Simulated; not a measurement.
**NaCa3 and its free atoms: cohesive energy from free atoms**

How large is the cohesive energy of NaCa3? Wanted for NaCa3 and its free atoms: a cohesive energy from free atoms.

Computed with the Python package of the program. Level of theory: DFT PBEsol, plane waves, PAW.

## 1. The structure

NaCa3 Fm-3m: Symmetry: Fm-3m, No. 225, cubic system. The conventional cell has a = 8.675 Å, b = 8.675 Å, c = 8.675 Å, α = 90.00°, β = 90.00°, γ = 90.00°. Na (site symmetry m-3m) is surrounded by 8 Ca at 3.76 Å. Around Ca (site symmetry -43m) lie 4 Na at 3.76 Å and 4 Ca at 3.76 Å. Ca (site symmetry m-3m) is surrounded by 8 Ca at 3.76 Å.

Na Pmmm: The structure is orthorhombic, space group Pmmm (No. 47). Conventional cell: a = 9.000 Å, b = 9.500 Å, c = 10.000 Å, α = 90.00°, β = 90.00°, γ = 90.00°.

Ca Pmmm: The structure is orthorhombic, space group Pmmm (No. 47). Conventional cell: a = 9.000 Å, b = 9.500 Å, c = 10.000 Å, α = 90.00°, β = 90.00°, γ = 90.00°.

The script holds or builds the structure itself.

## 2. The code

cohesive_naca3.py reads:

```python
"""Binding of NaCa3 against spin-polarised atoms in a box."""

from collections import Counter
import warnings

import dft as az

PHASES = {
    "NaCa3": (
        [(0.0, 4.337326, 4.337326), (4.337326, 0.0, 4.337326), (4.337326, 4.337326, 0.0)],
        [
            ("Na", (0.0, 0.0, 0.0)),
            ("Ca", (0.25, 0.25, 0.25)),
            ("Ca", (0.75, 0.75, 0.75)),
            ("Ca", (0.5, 0.5, 0.5)),
        ],
    ),
}


def build(vectors, sites):
    crystal = az.Crystal(lattice=az.Lattice.of(vectors))
    for symbol, position in sites:
        crystal = crystal.atom(symbol, position)
    return crystal


def counts(outcome):
    return Counter(site.symbol for site in outcome.lattice.sites)

UNPAIRED = {"Na": 1, "Ca": 0}  # unpaired electrons of the free atoms


def solve(name, crystal):
    calc = (
        crystal.calculation()
        .functional("pbesol")
        .basis(460)
        .kpoints(spacing=0.3)
        .occupations("gaussian", width=0.02)
    )
    if name.endswith(" atom"):
        calc = calc.kpoints(1, 1, 1).occupations("fermi_dirac", width=0.01)
        if UNPAIRED[name.split()[0]]:
            calc = calc.spin("collinear")
        return calc.run(threads=1)
    calc = calc.relax(force_tolerance=0.02, max_steps=40, cell=True)
    return calc.run(threads=1)

warnings.simplefilter("ignore")

phases = {name: build(*cell) for name, cell in PHASES.items()}
# free atoms: a low-symmetry box, moments by the rule of Hund
for element, moment in UNPAIRED.items():
    phases[f"{element} atom"] = az.Lattice.orthorhombic(9.0, 9.5, 10.0).atom(element, (0.5, 0.5, 0.5), moment=moment or None)

done = {name: solve(name, crystal) for name, crystal in phases.items()}

print({element: round(done[f"{element} atom"].report["magnetization_mub"], 2) for element in UNPAIRED}, "muB on the free atoms")
solid = done["NaCa3"]
n = counts(solid)
binding = (sum(k * done[f"{e} atom"].report["energy_sigma0_ev"] for e, k in n.items()) - solid.report["energy_sigma0_ev"]) / sum(n.values())
print(f"cohesive energy {binding:.3f} eV/atom = {96.4853 * binding:.0f} kJ/mol of atoms (no zero-point energy)")
```

## 3. What the engine is handed

The engine receives this input (first run):

```yaml
crystal:
  lattice:
    - [0.0, 4.337326, 4.337326]
    - [4.337326, 0.0, 4.337326]
    - [4.337326, 4.337326, 0.0]
  atoms:
    - { symbol: Na, position: [0.0, 0.0, 0.0] }
    - { symbol: Ca, position: [0.25, 0.25, 0.25] }
    - { symbol: Ca, position: [0.75, 0.75, 0.75] }
    - { symbol: Ca, position: [0.5, 0.5, 0.5] }
basis:
  ecutwfc: 460.0
kpoints:
  mp_grid:
    kspacing: 0.3
hamiltonian:
  xc: pbesol
scf:
  occupations:
    method: gaussian
    width: 0.02
relax:
  f_tol: 0.02
  max_steps: 40
  cell: {}
```

## 4. Launch

Command:

```
> python cohesive_naca3.py
```

The program printed:

```text
{'Na': 1.0, 'Ca': 0.0} muB on the free atoms
cohesive energy 1.720 eV/atom = 166 kJ/mol of atoms (no zero-point energy)
```

Run time: 30 s. Hardware: 1 thread of Arm Neoverse V2, shared host; peak memory 0.75 GiB.

## 5. Inputs of later runs

The engine's inputs for the other runs:

Run 2, against run 1:

```diff
@@ -3,3 +3,3 @@
-    - [0.0, 4.337326, 4.337326]
-    - [4.337326, 0.0, 4.337326]
-    - [4.337326, 4.337326, 0.0]
+    - [9.0, 0.0, 0.0]
+    - [0.0, 9.5, 0.0]
+    - [0.0, 0.0, 10.0]
@@ -7,4 +7 @@
-    - { symbol: Na, position: [0.0, 0.0, 0.0] }
-    - { symbol: Ca, position: [0.25, 0.25, 0.25] }
-    - { symbol: Ca, position: [0.75, 0.75, 0.75] }
-    - { symbol: Ca, position: [0.5, 0.5, 0.5] }
+    - { symbol: Na, position: [0.5, 0.5, 0.5], spin: 1.0 }
@@ -15 +12 @@
-    kspacing: 0.3
+    grid: [1, 1, 1]
@@ -17,0 +15,2 @@
+magnetization:
+  spin_polarized: true
@@ -20,6 +19,2 @@
-    method: gaussian
-    width: 0.02
-relax:
-  f_tol: 0.02
-  max_steps: 40
-  cell: {}
+    method: fermi_dirac
+    width: 0.01
```

Run 3, against run 1:

```diff
@@ -3,3 +3,3 @@
-    - [0.0, 4.337326, 4.337326]
-    - [4.337326, 0.0, 4.337326]
-    - [4.337326, 4.337326, 0.0]
+    - [9.0, 0.0, 0.0]
+    - [0.0, 9.5, 0.0]
+    - [0.0, 0.0, 10.0]
@@ -7,3 +6,0 @@
-    - { symbol: Na, position: [0.0, 0.0, 0.0] }
-    - { symbol: Ca, position: [0.25, 0.25, 0.25] }
-    - { symbol: Ca, position: [0.75, 0.75, 0.75] }
@@ -15 +12 @@
-    kspacing: 0.3
+    grid: [1, 1, 1]
@@ -20,6 +17,2 @@
-    method: gaussian
-    width: 0.02
-relax:
-  f_tol: 0.02
-  max_steps: 40
-  cell: {}
+    method: fermi_dirac
+    width: 0.01
```

## 6. The engine's runs

The 3 runs, in the order started:

```csv
run,kind of run,system,space group at the end,k spacing,occupations,width (eV),energy (eV/atom),final volume (Å³/atom),gap on the mesh (eV),moment (μB/cell),SCF cycles in all,CPU time (s)
1,relaxation,NaCa3 (4 atoms),Fm-3m,0.3,gaussian,0.02,-1714.1766,39.57,0.00,0.00,20,7
2,single point,Na (1 atom),Pmmm,not set,fermi_dirac,0.01,-1474.7627,855.00,1.61,1.00,14,22
3,single point,Ca (1 atom),Pmmm,not set,fermi_dirac,0.01,-1791.6881,855.00,-,0.00,6,1.1
```

Energies are extrapolated to zero smearing width, as in the script. Totals carry meaning only in balanced differences at one level of theory.

## 7. Path of the relaxation of run 1

Relaxation path:

```
step  E - E(step 1) (eV/cell)  largest force component (eV/Å)  pressure (GPa)  volume (Å³)
   1                   0.0000                          0.0000           -0.44       163.19
   2                  -0.0045                          0.0000           -0.26       161.13
   3                  -0.0068                          0.0000            0.01       158.27
   4                  -0.0067                          0.0000            0.01       158.27
```

Step 1 is the start. Step 4 repeats the geometry before it on a plane-wave basis chosen anew for that cell, so its energy need not be comparable with the rows above.

Lengths and angles in the start's conventional setting:

|  | before | after | change |
| --- | --- | --- | --- |
| a (Å) | 8.675 | 8.587 | -1.0 % |
| b (Å) | 8.675 | 8.587 | -1.0 % |
| c (Å) | 8.675 | 8.587 | -1.0 % |
| volume (Å³/atom) | 40.80 | 39.57 | -3.0 % |
| shortest distance (Å) | 3.756 | 3.718 | -1.0 % |
| space group (0.01 Å) | Fm-3m | Fm-3m | same |

Forces and stress were held to the start's 48 operations: a distortion of lower symmetry was not tested.

## 8. What came out

| quantity | value |
| --- | --- |
| cohesive energy, no zero point | 1.720 eV/atom |
| runs compared | 3 |

What this shows: In CPU time, run 2 cost about 19 times as much as run 3. In run 1, over 2 moves the cell shrank by 3.0 % in volume, and the space group stayed Fm-3m. What to keep in mind:
- For a metal this mesh is far too coarse, so the numbers only illustrate the procedure.
- Free atoms in a box carry small image and symmetry errors, and spin-orbit coupling is left out.
